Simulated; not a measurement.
# Zr on a Si site in SiO2, part 2 of 4

Aim: make a Zr on a Si site in a supercell of 48 atoms of SiO2, relax it, and find its formation energy, moment and surroundings.

DFT PBE, scalar-relativistic, plane waves, PAW. Earlier steps stand in the parts before.

### 3 Full relaxation

File input.yaml:

```yaml
crystal:
  lattice:
    - [-2.62333646, 4.776753505, 4.441674725]
    - [2.62333646, -4.776753505, 4.441674725]
    - [2.62333646, 4.776753505, -4.441674725]
  atoms:
    - { symbol: Si, position: [0.9295488, 0.84494489, 0.08460391] }
    - { symbol: Si, position: [0.73965902, 0.15505511, 0.58460391] }
    - { symbol: Si, position: [0.0704512, 0.15505511, 0.91539609] }
    - { symbol: Si, position: [0.26034098, 0.84494489, 0.41539609] }
    - { symbol: O, position: [0.13068887, 0.88068887, 0.25] }
    - { symbol: O, position: [0.86931113, 0.11931113, 0.75] }
    - { symbol: O, position: [0.79317541, 0.5, 0.79317541] }
    - { symbol: O, position: [0.20682459, 0.0, 0.70682459] }
    - { symbol: O, position: [0.20682459, 0.5, 0.20682459] }
    - { symbol: O, position: [0.79317541, 0.0, 0.29317541] }
    - { symbol: O, position: [0.0, 0.0, 0.0] }
    - { symbol: O, position: [0.5, 0.0, 0.5] }
basis:
  ecutwfc: 420
kpoints:
  mp_grid: { grid: [6, 6, 6] }
hamiltonian:
  xc: pbe
scf:
  occupations: { method: gaussian, width: 0.02 }
output:
  forces: true
  stress: true
  eigenvalues: true
relax:
  adjacent_minimum: "off"
  f_tol: 0.005
  max_steps: 80
  cell: { stress_tol: 0.05 }
```

Run with:

```bash
dft run input.yaml --threads 4 --pin off --max-ram 10240MiB --backend cpu --events-out ev --progress --plain --runs-dir out
```

Standard output:

```text
Warning: RAYON_NUM_THREADS=4 ignored (pool sized by the plan → 4); use --threads N
Engine: dft, aarch64-unknown-linux-gnu
Pseudopotentials: kind: paw
Pseudopotential: Si, paw, valence charge 4, recommended cutoff 420 eV (normal), Si.paw
Pseudopotential: O, paw, valence charge 6, recommended cutoff 420 eV (normal), O.paw
Functional definition: PBE
  parameter kappa = 0.804
  parameter beta = 0.06672455060314922
  exchange = pbe_x(kappa = kappa, mu = beta*pi^2/3)
  correlation = pbe_c(beta = beta)
Crystal: 12 atoms, lattice volume = 222.635 Å³
Basis set: ecut = 420 eV, 4321 PW (Γ), exchange–correlation on 96×96×96 points (8 copies of the dense FFT grid, shifted against one another)
Bands: 44, of which v1, the nominal top of the filled ones, is band 32 counted from 1 (31 counted from 0)
Symmetry: 8 space group operations
Space group: Imma (ITA 74), of the structure as read, at distance tolerance 6.1e-5 Å
k-points: 46 of 216
Non-local potential: Si, projectors of the file, l = 0: 2, l = 1: 2, l = 2: 2
Non-local potential: O, projectors of the file, l = 0: 2, l = 1: 2, l = 2: 1
PAW form: soft (Blöchl's): semilocal exchange-correlation on the pseudo side does not see the compensation charge
PAW one-centre angular grid: Si, 110 points (default); XC on 64 Gauss nodes
PAW one-centre angular grid: O, 110 points (default); XC on 64 Gauss nodes
Initial density: superposition of atomic densities (neutral atoms: chi_scale 0, normalization atom), corrected by the library's trained network
Initial wavefunctions: pseudopotential atomic-orbital guess
Functional: x = pbe(κ = 0.804, μ = 0.2195149727645171), c = pbe(β = 0.06672455060314922)
SCF iter   1: F=—  HF=-7096.219285 eV  |F-HF|=—  |Δ(HF+E_count)|=         —  Δρ=1.68e-3  dr2=5.77e-3  ethr=1.77e-3  ⟨swp⟩=8.0  Hψ=11023  notcnv=0  defer=28
preconditioner: auto → Resta (q_TF=auto, 2.216 Å⁻¹)  ε∞=2.5  [insulator: Δε(μ)=5.488 eV  Ē_g=16.428 eV  σ=0.020 eV  W_gap=1.00  n_scr=40 (ndim 8)  ℏωp=19.9 eV  f_vac=0.376  D(μ)=0.00/eV (n_scr^D=0)  ε∞_Penn≈2.5  vacuum switching on, ρ_ref=2.0e-2 e/Å³]
SCF iter   2: F=—  HF=-7096.220576 eV  |F-HF|=—  |Δ(HF+E_count)|=   1.29e-3  Δρ=6.21e-4  dr2=5.85e-4  ethr=9.02e-6  ⟨swp⟩=3.1  Hψ=4059  notcnv=0  defer=256
SCF iter   3: F=—  HF=-7096.220976 eV  |F-HF|=—  |Δ(HF+E_count)|=   3.99e-4  Δρ=2.58e-4  dr2=1.35e-4  ethr=9.14e-7  ⟨swp⟩=2.2  Hψ=3103  notcnv=0  defer=256
SCF iter   4: F=—  HF=-7096.221080 eV  |F-HF|=—  |Δ(HF+E_count)|=   1.04e-4  Δρ=6.92e-5  dr2=8.19e-6  ethr=2.11e-7  ⟨swp⟩=2.0  Hψ=3097  notcnv=0  defer=256
SCF iter   5: F=—  HF=-7096.220887 eV  |F-HF|=—  |Δ(HF+E_count)|=   1.92e-4  Δρ=2.99e-5  dr2=1.19e-6  ethr=1.28e-8  ⟨swp⟩=2.1  Hψ=3148  notcnv=0  defer=256
SCF iter   6: F=-7096.220887 eV  HF=-7096.220887 eV  |F-HF|=4.56e-8  |Δ(HF+E_count)|=   8.65e-8  Δρ=5.32e-6  dr2=3.40e-8  ethr=1.56e-10  ⟨swp⟩=11.8  Hψ=11551  notcnv=0
SCF 1 converged in 6 iterations: F = -7096.220887 eV  dr2 = 3.40e-8
relax step   1: F+E_penalty+E_count = -7096.22088714 eV  Δ(F+E_penalty+E_count) = +0.000e0 eV  max|allowed force component| = 3.045e-1 eV/Å  Δτ_max = 0.0000 Å  P = +3.423 GPa  Ω = 222.635 Å³  (6 SCF iters, dr2 threshold 1.00e-7 eV, accepted)
Crystal: 12 atoms, lattice volume = 225.196 Å³
Basis set: ecut = 420 eV, 4391 PW (Γ), exchange–correlation on 96×96×96 points (8 copies of the dense FFT grid, shifted against one another)
Initial density: handed on by an earlier stage of this run
Initial wavefunctions: those handed on with the density
iter 1 solved again at ethr=2.05e-5 eV; its pass at ethr=3.10e-3 eV (dr2=1.31e-2 eV) is discarded
SCF iter   1: F=—  HF=-7096.260908 eV  |F-HF|=—  |Δ(HF+E_count)|=         —  Δρ=2.33e-3  dr2=1.15e-2  ethr=2.05e-5  ⟨swp⟩=3.5  Hψ=7350  notcnv=0  defer=1
preconditioner: auto → Resta (q_TF=auto, 2.212 Å⁻¹)  ε∞=2.5  [insulator: Δε(μ)=5.397 eV  Ē_g=16.303 eV  σ=0.020 eV  W_gap=1.00  n_scr=40 (ndim 8)  ℏωp=19.8 eV  f_vac=0.379  D(μ)=0.00/eV (n_scr^D=0)  ε∞_Penn≈2.5  vacuum switching on, ρ_ref=1.9e-2 e/Å³]
SCF iter   2: F=—  HF=-7096.257215 eV  |F-HF|=—  |Δ(HF+E_count)|=   3.69e-3  Δρ=7.48e-4  dr2=1.01e-3  ethr=1.79e-5  ⟨swp⟩=3.2  Hψ=3850  notcnv=0
SCF iter   3: F=—  HF=-7096.256656 eV  |F-HF|=—  |Δ(HF+E_count)|=   5.59e-4  Δρ=3.24e-4  dr2=2.85e-4  ethr=1.58e-6  ⟨swp⟩=2.0  Hψ=3268  notcnv=0
SCF iter   4: F=—  HF=-7096.256550 eV  |F-HF|=—  |Δ(HF+E_count)|=   1.07e-4  Δρ=4.11e-5  dr2=3.70e-6  ethr=4.46e-7  ⟨swp⟩=2.9  Hψ=3890  notcnv=0
SCF iter   5: F=—  HF=-7096.256551 eV  |F-HF|=—  |Δ(HF+E_count)|=   1.21e-6  Δρ=2.72e-5  dr2=1.22e-6  ethr=1.87e-9  ⟨swp⟩=10.4  Hψ=11643  notcnv=0
SCF iter   6: F=-7096.256551 eV  HF=-7096.256551 eV  |F-HF|=5.90e-8  |Δ(HF+E_count)|=   2.61e-7  Δρ=7.71e-6  dr2=1.01e-7  ethr=1.87e-9  ⟨swp⟩=5.8  Hψ=7864  notcnv=0
SCF 2 converged in 6 iterations: F = -7096.256551 eV  dr2 = 1.01e-7
relax step   2: F+E_penalty+E_count = -7096.25655060 eV  Δ(F+E_penalty+E_count) = -3.566e-2 eV  max|allowed force component| = 1.975e-1 eV/Å  Δτ_max = 0.0010 Å  P = +1.755 GPa  Ω = 225.196 Å³  energy of the carried Pulay correction = -6.609e-3 eV  (6 SCF iters, dr2 threshold 1.20e-6 eV, accepted)
Crystal: 12 atoms, lattice volume = 227.899 Å³
Basis set: ecut = 420 eV, 4447 PW (Γ), exchange–correlation on 96×96×96 points (8 copies of the dense FFT grid, shifted against one another)
iter 1 solved again at ethr=2.34e-5 eV; its pass at ethr=3.10e-3 eV (dr2=1.49e-2 eV) is discarded
SCF iter   1: F=—  HF=-7096.271663 eV  |F-HF|=—  |Δ(HF+E_count)|=         —  Δρ=2.49e-3  dr2=1.32e-2  ethr=2.34e-5  ⟨swp⟩=3.9  Hψ=7440  notcnv=0
preconditioner: auto → Resta (q_TF=auto, 2.208 Å⁻¹)  ε∞=2.5  [insulator: Δε(μ)=5.345 eV  Ē_g=16.196 eV  σ=0.020 eV  W_gap=1.00  n_scr=44 (ndim 8)  ℏωp=19.7 eV  f_vac=0.381  D(μ)=0.00/eV (n_scr^D=0)  ε∞_Penn≈2.5  vacuum switching on, ρ_ref=1.9e-2 e/Å³]
SCF iter   2: F=—  HF=-7096.267408 eV  |F-HF|=—  |Δ(HF+E_count)|=   4.25e-3  Δρ=7.93e-4  dr2=1.18e-3  ethr=2.06e-5  ⟨swp⟩=3.3  Hψ=3946  notcnv=0
SCF iter   3: F=—  HF=-7096.266766 eV  |F-HF|=—  |Δ(HF+E_count)|=   6.42e-4  Δρ=3.38e-4  dr2=3.19e-4  ethr=1.85e-6  ⟨swp⟩=2.0  Hψ=3298  notcnv=0
SCF iter   4: F=—  HF=-7096.266649 eV  |F-HF|=—  |Δ(HF+E_count)|=   1.16e-4  Δρ=4.41e-5  dr2=4.96e-6  ethr=4.98e-7  ⟨swp⟩=3.0  Hψ=4100  notcnv=0
SCF iter   5: F=-7096.266650 eV  HF=-7096.266651 eV  |F-HF|=7.26e-7  |Δ(HF+E_count)|=   1.28e-6  Δρ=2.41e-5  dr2=9.68e-7  ethr=1.87e-9  ⟨swp⟩=10.7  Hψ=11523  notcnv=0
SCF 3 converged in 5 iterations: F = -7096.266650 eV  dr2 = 9.68e-7
relax step   3: F+E_penalty+E_count = -7096.26664978 eV  Δ(F+E_penalty+E_count) = -1.010e-2 eV  max|allowed force component| = 6.828e-2 eV/Å  Δτ_max = 0.0029 Å  P = +0.034 GPa  Ω = 227.899 Å³  energy of the carried Pulay correction = -1.350e-2 eV  (5 SCF iters, dr2 threshold 1.20e-6 eV, accepted)
[... 9 lines left out ...]
relax step   4: F+E_penalty+E_count = -7096.26709171 eV  Δ(F+E_penalty+E_count) = -4.419e-4 eV  max|allowed force component| = 4.974e-2 eV/Å  Δτ_max = 0.0016 Å  P = -0.045 GPa  Ω = 227.954 Å³  energy of the carried Pulay correction = -1.364e-2 eV  (4 SCF iters, dr2 threshold 2.91e-7 eV, accepted)
[... 9 lines left out ...]
relax step   5: F+E_penalty+E_count = -7096.26875347 eV  Δ(F+E_penalty+E_count) = -1.662e-3 eV  max|allowed force component| = 1.520e-3 eV/Å  Δτ_max = 0.0053 Å  P = -0.001 GPa  Ω = 227.603 Å³  energy of the carried Pulay correction = -1.275e-2 eV  (5 SCF iters, dr2 threshold 1.55e-7 eV, accepted)
[... 11 lines left out ...]
relax step   6: F+E_penalty+E_count = -7096.28303873 eV  Δ(F+E_penalty+E_count) = -1.429e-2 eV  max|allowed force component| = 1.515e-3 eV/Å  Δτ_max = 0.0000 Å  P = +0.116 GPa  Ω = 227.603 Å³  stress off target by 1.22e-1 GPa  SCF on the basis re-selected at this cell (its energy is not comparable with the rows above)  (7 SCF iters)
[... 11 lines left out ...]
relax step   7: F+E_penalty+E_count = -7096.28270643 eV  Δ(F+E_penalty+E_count) = +3.323e-4 eV  max|allowed force component| = 2.555e-3 eV/Å  Δτ_max = 0.0065 Å  P = +0.111 GPa  Ω = 227.775 Å³  energy of the carried Pulay correction = -4.405e-4 eV  (6 SCF iters, dr2 threshold 3.70e-8 eV, accepted)
[... 10 lines left out ...]
relax step   8: F+E_penalty+E_count = -7096.28190929 eV  Δ(F+E_penalty+E_count) = +7.971e-4 eV  max|allowed force component| = 1.531e-3 eV/Å  Δτ_max = 0.0065 Å  P = +0.005 GPa  Ω = 228.137 Å³  energy of the carried Pulay correction = -1.376e-3 eV  (6 SCF iters, dr2 threshold 4.01e-8 eV, accepted)
iter 1 solved again at ethr=4.74e-7 eV; its pass at ethr=3.10e-3 eV (dr2=3.03e-4 eV) is discarded
SCF iter   1: F=—  HF=-7096.283482 eV  |F-HF|=—  |Δ(HF+E_count)|=         —  Δρ=5.27e-5  dr2=3.04e-7  ethr=4.74e-7  ⟨swp⟩=4.3  Hψ=16139  notcnv=0
eigensolver tolerance schedule: the retry pair's looser diagonalisation over-reported the residual by 998.70 of it (diagonalisation noise at 0.18 of the residual, at the tolerance the schedule requests for it); recorded, not acted on — ethr = c·dr2/N_el stays at c = 1.0e-1
SCF iter   2: F=—  HF=-7096.283402 eV  |F-HF|=—  |Δ(HF+E_count)|=   8.03e-5  Δρ=2.65e-5  dr2=7.08e-8  ethr=4.74e-10  ⟨swp⟩=3.1  Hψ=4939  notcnv=0
SCF iter   3: F=—  HF=-7096.283467 eV  |F-HF|=—  |Δ(HF+E_count)|=   6.47e-5  Δρ=4.37e-6  dr2=1.68e-8  ethr=1.11e-10  ⟨swp⟩=3.0  Hψ=4662  notcnv=0
SCF iter   4: F=—  HF=-7096.283468 eV  |F-HF|=—  |Δ(HF+E_count)|=   1.31e-6  Δρ=1.08e-6  dr2=5.14e-10  ethr=2.63e-11  ⟨swp⟩=2.0  Hψ=3285  notcnv=0
SCF iter   5: F=-7096.283468 eV  HF=-7096.283468 eV  |F-HF|=7.65e-10  |Δ(HF+E_count)|=   1.29e-7  Δρ=2.23e-7  dr2=5.42e-11  ethr=1.00e-12  ⟨swp⟩=7.8  Hψ=9996  notcnv=0
SCF 9 converged in 5 iterations: F = -7096.283468 eV  dr2 = 5.42e-11
relax step   9: F+E_penalty+E_count = -7096.28346795 eV  Δ(F+E_penalty+E_count) = -1.559e-3 eV  max|allowed force component| = 1.460e-3 eV/Å  Δτ_max = 0.0000 Å  P = +0.011 GPa  Ω = 228.137 Å³  stress off target by 2.51e-2 GPa  SCF on the basis re-selected at this cell (its energy is not comparable with the rows above)  (5 SCF iters)
basis re-selected at this cell: Δ(F+E_penalty+E_count) = -1.559e-3 eV, ΔP = +0.006 GPa vs the last step (what re-selecting the basis moved, of the pressure what is left beyond the Pulay correction that the steps carried, after the strain that the cell walked since its last selection, with what the two solves' SCF thresholds leave and, on support functions, any second-order correction that the steps lacked; it is no measure of the basis error at this ecutwfc). This SCF's stress stands 2.51e-2 GPa from its target on what of the cell is left free (relax.cell.stress_tol is 5.00e-2 GPa) and its largest allowed force component is 1.46e-3 eV/Å (relax.f_tol is 5.00e-3 eV/Å): within both
SCF converged after 5 iterations
Free energy (F): -7096.283468 eV
Harris-Foulkes:  -7096.283468 eV  (|F-HF|=7.65e-10)
Internal energy: -7096.283468 eV  (E = F + TS)
E sigma→0 (E₀):  -7096.283468 eV
Fermi energy:    2.025754 eV
--- Per-component energies (eV) ---
  E_band       = -490.736916
  E_kinetic    = 1606.356248
  E_local      = -6078.656131  (includes V_loc(G=0)·N_el)
  E_nonlocal   = 479.288120
  E_hartree    = 2377.284625
  E_xc         = -815.059899
  E_vxc        = -945.798575  (∫ρ·V_xc dr)
  E_paw        = -3325.091708  (= ΣΔE_a)
  E_vpaw       = -306.516221  (= ΣTr[D̂ρ^β])
  E_aug_tail   = 0.020820  (compensation charges beyond the density's cutoff)
  E_ewald      = -1340.425543
  E_smearing   = -0.000000  (= −TS)
  E_closure    = 0.000000  (closes the sum)
  Σ components = -7096.283468   (vs F -7096.283468, Δ=0.00e0)
--- Forces (eV/Å), atoms counted from 1 ---
  atom   1  Si     0.00000000     0.00146041     0.00090430
  atom   2  Si     0.00000000     0.00146041    -0.00090430
  atom   3  Si    -0.00000000    -0.00146041    -0.00090430
  atom   4  Si    -0.00000000    -0.00146041     0.00090430
  atom   5  O     -0.00000000     0.00000000    -0.00021903
  atom   6  O      0.00000000    -0.00000000     0.00021903
  atom   7  O      0.00000000     0.00028394    -0.00000000
  atom   8  O     -0.00000000    -0.00028394    -0.00000000
  atom   9  O     -0.00000000    -0.00028394    -0.00000000
  atom  10  O      0.00000000     0.00028394    -0.00000000
  atom  11  O     -0.00000000     0.00000000    -0.00000000
  atom  12  O     -0.00000000     0.00000000     0.00000000
  max |Σ_I F_I| component: 8.13e-19 eV/Å
--- Stress (GPa, compression-positive) ---
        0.007102       0.000000       0.000000
        0.000000       0.025076      -0.000000
        0.000000      -0.000000       0.000654
  P = ⅓ Tr σ = 0.0109 GPa (0.109 kbar)
--- Band table (eV; the first three rows and the last of 46) ---
  k-point 0: bands = ["-20.0533", "-19.1678", "-18.7002", "-18.6587", "-18.1139", "-18.0663", "-18.0557", "-18.0548", "-9.5427", "-9.1011", "-8.5343", "-6.3808", "-6.2428", "-6.2384", "-6.2123", "-5.7174", "-4.0724", "-3.7638", "-3.2092", "-3.1666", "-2.7163", "-2.7154", "-2.6839", "-2.6743", "-2.1043", "-2.0612", "-2.0498", "-1.8711", "-1.7239", "-1.3575", "-1.1135", "-0.6673", "4.7188", "7.7126", "7.7969", "7.9839", "8.3956", "8.4775", "8.6811", "9.0047", "9.2156", "9.5158", "9.6753", "9.8959"]
  k-point 1: bands = ["-19.9888", "-19.1239", "-18.8925", "-18.6121", "-18.1080", "-18.0651", "-18.0581", "-18.0568", "-9.5287", "-8.8166", "-8.6029", "-6.3875", "-6.3458", "-6.2540", "-6.1749", "-5.6999", "-4.0552", "-3.8115", "-3.3197", "-3.1077", "-2.8292", "-2.7084", "-2.6913", "-2.5815", "-2.2297", "-2.0917", "-2.0877", "-1.8247", "-1.6389", "-1.5349", "-1.0451", "-0.8224", "5.0319", "7.7859", "7.8374", "8.0823", "8.4992", "8.7436", "8.7729", "9.0532", "9.1501", "9.4943", "9.5555", "10.1256"]
  k-point 2: bands = ["-19.8038", "-19.1985", "-19.0029", "-18.6846", "-18.0930", "-18.0688", "-18.0616", "-18.0608", "-9.3676", "-8.8011", "-8.1853", "-6.8007", "-6.2807", "-6.2662", "-6.0588", "-5.7333", "-4.0322", "-3.9313", "-3.3757", "-3.1225", "-2.9932", "-2.7736", "-2.6259", "-2.4287", "-2.3427", "-2.2175", "-2.0707", "-1.9335", "-1.8738", "-1.3141", "-1.1764", "-0.9886", "5.8512", "7.7630", "8.0611", "8.1761", "8.2863", "8.5076", "9.1120", "9.2480", "9.5419", "9.6418", "9.7893", "9.8724"]
  k-point 45: bands = ["-19.6740", "-19.6227", "-19.1829", "-18.0925", "-18.0764", "-18.0620", "-18.0536", "-18.0458", "-10.5123", "-8.3277", "-7.3505", "-7.3342", "-6.5501", "-6.0708", "-5.8832", "-5.8472", "-3.9397", "-3.7628", "-3.4650", "-3.3552", "-2.9233", "-2.7450", "-2.6802", "-2.5259", "-2.4351", "-2.3707", "-2.2134", "-1.9423", "-1.2088", "-0.9122", "-0.9010", "-0.6879", "6.6270", "6.6573", "7.0323", "7.0570", "7.9838", "8.2500", "8.3076", "9.5195", "9.5710", "9.6510", "10.0999", "10.1035"]
--- Relaxed structure (7 steps of the walk, 7 accepted, 2 SCFs on fresh bases) ---
  F+E_penalty+E_count = -7096.28346795 eV   max|allowed force component| = 1.460e-3 eV/Å   (the final SCF, on the basis selected at the relaxed cell)
  cell:  # Å, volume = 228.1367 Å³
    - [-2.6432614618171355, 4.8252296683293725, 4.471744940729373]
    - [2.6432614618171355, -4.8252296683293725, 4.471744940729373]
    - [2.6432614618171355, 4.8252296683293725, -4.471744940729373]
  atoms:
    - { symbol: Si, position: [0.9305125908730906, 0.8452085434137397, 0.08530404745935086] }
    - { symbol: Si, position: [0.7400955040456111, 0.15479145658626017, 0.5853040474593509] }
    - { symbol: Si, position: [0.0694874091269092, 0.1547914565862601, 0.9146959525406491] }
    - { symbol: Si, position: [0.259904495954389, 0.84520854341374, 0.4146959525406491] }
    - { symbol: O, position: [0.13329498230927017, 0.8832949823092702, 0.24999999999999994] }
    - { symbol: O, position: [0.86670501769073, 0.11670501769072973, 0.7500000000000002] }
    - { symbol: O, position: [0.7934944926701413, 0.5, 0.7934944926701413] }
    - { symbol: O, position: [0.2065055073298589, 0.0, 0.706505507329859] }
    - { symbol: O, position: [0.20650550732985895, 0.5, 0.20650550732985895] }
    - { symbol: O, position: [0.7934944926701413, -5.551115123125783e-17, 0.2934944926701412] }
    - { symbol: O, position: [1.206218943096085e-20, 1.0170733634761913e-20, 1.8914557961989495e-21] }
    - { symbol: O, position: [0.5000000000000001, 1.0170733634761913e-20, 0.5000000000000001] }
```

Wall time 71 s (4 threads of Arm Neoverse V1, shared host); peak memory 0.81 GiB.

The steps of the relaxation:

| step | E - E(step 1) (eV/cell) | largest force component (eV/Å) | pressure (GPa) | volume (Å³) |
| --- | --- | --- | --- | --- |
| 1 | 0.0000 | 0.3045 | 3.42 | 222.64 |
| 2 | -0.0357 | 0.1975 | 1.75 | 225.20 |
| 3 | -0.0458 | 0.0683 | 0.03 | 227.90 |
| 4 | -0.0462 | 0.0497 | -0.05 | 227.95 |
| 5 | -0.0479 | 0.0015 | 0.00 | 227.60 |
| 6 | -0.0622 | 0.0015 | 0.12 | 227.60 |
| 7 | -0.0618 | 0.0026 | 0.11 | 227.77 |
| 8 | -0.0610 | 0.0015 | 0.01 | 228.14 |
| 9 | -0.0626 | 0.0015 | 0.01 | 228.14 |

Step 1 is the start. Steps 6, 9 each repeat the geometry before them on a plane-wave basis chosen anew, so the energy can jump there without any move.

Lengths and angles in the start's conventional setting:

|  | before | after | change |
| --- | --- | --- | --- |
| a (Å) | 5.247 | 5.287 | +0.8 % |
| b (Å) | 9.554 | 9.650 | +1.0 % |
| c (Å) | 8.883 | 8.943 | +0.7 % |
| volume (Å³/atom) | 18.55 | 19.01 | +2.5 % |
| shortest distance (Å) | 1.597 | 1.611 | +0.9 % |
| space group (0.01 Å) | Imma | Imma | same |

The run keeps the 8 symmetry operations of the start, so it could not have lowered the symmetry.

### 4 The gap over the whole zone of the host

File input.yaml:

```yaml
crystal:
  lattice:
    - [-2.6432614618, 4.8252296683, 4.4717449407]
    - [2.6432614618, -4.8252296683, 4.4717449407]
    - [2.6432614618, 4.8252296683, -4.4717449407]
  atoms:
    - { symbol: Si, position: [0.9305125909, 0.8452085434, 0.0853040475] }
    - { symbol: Si, position: [0.740095504, 0.1547914566, 0.5853040475] }
    - { symbol: Si, position: [0.0694874091, 0.1547914566, 0.9146959525] }
    - { symbol: Si, position: [0.259904496, 0.8452085434, 0.4146959525] }
    - { symbol: O, position: [0.1332949823, 0.8832949823, 0.25] }
    - { symbol: O, position: [0.8667050177, 0.1167050177, 0.75] }
    - { symbol: O, position: [0.7934944927, 0.5, 0.7934944927] }
    - { symbol: O, position: [0.2065055073, 0.0, 0.7065055073] }
    - { symbol: O, position: [0.2065055073, 0.5, 0.2065055073] }
    - { symbol: O, position: [0.7934944927, 0.0, 0.2934944927] }
    - { symbol: O, position: [0.0, 0.0, 0.0] }
    - { symbol: O, position: [0.5, 0.0, 0.5] }
basis:
  ecutwfc: 420
  xc_grid: 2
kpoints:
  mp_grid: { grid: [6, 6, 6] }
  band_path: { path: [VBM, CBM], npoints: 2 }
hamiltonian:
  xc: pbe
scf:
  occupations: { method: gaussian, width: 0.01 }
output:
  forces: true
  stress: true
  eigenvalues: true
```

Run with:

```bash
dft run input.yaml --threads 4 --pin off --max-ram 10240MiB --backend cpu --events-out ev --progress --plain --runs-dir out
```

Standard output, shortened:

```text
[...]
SCF converged after 6 iterations
Free energy (F): -7096.283468 eV
[...]
E sigma→0 (E₀):  -7096.283468 eV
Fermi energy:    2.025839 eV
[...]
--- Forces (eV/Å), atoms counted from 1 ---
  atom   1  Si     0.00000000     0.00139261     0.00092005
  atom   2  Si     0.00000000     0.00139261    -0.00092005
  atom   3  Si     0.00000000    -0.00139261    -0.00092005
  atom   4  Si     0.00000000    -0.00139261     0.00092005
  atom   5  O      0.00000000     0.00000000    -0.00020011
  atom   6  O      0.00000000     0.00000000     0.00020011
  atom   7  O     -0.00000000     0.00029944    -0.00000000
  atom   8  O      0.00000000    -0.00029944    -0.00000000
[...]
--- Stress (GPa, compression-positive) ---
        0.007341       0.000000       0.000000
        0.000000       0.025221       0.000000
        0.000000       0.000000       0.000816
  P = ⅓ Tr σ = 0.0111 GPa (0.111 kbar)
--- Band table (eV; the first three rows and the last of 46) ---
[...]
```

It took 18 s on 4 threads of Arm Neoverse V1, shared host; peak memory 0.77 GiB.

bands.tsv puts the valence top at k = (-0.010, 0.010, -0.010) and the conduction bottom at (0.000, 0.000, 0.000) (fractions of the reciprocal vectors), 5.386 eV apart.

[end of part 2 of 4]
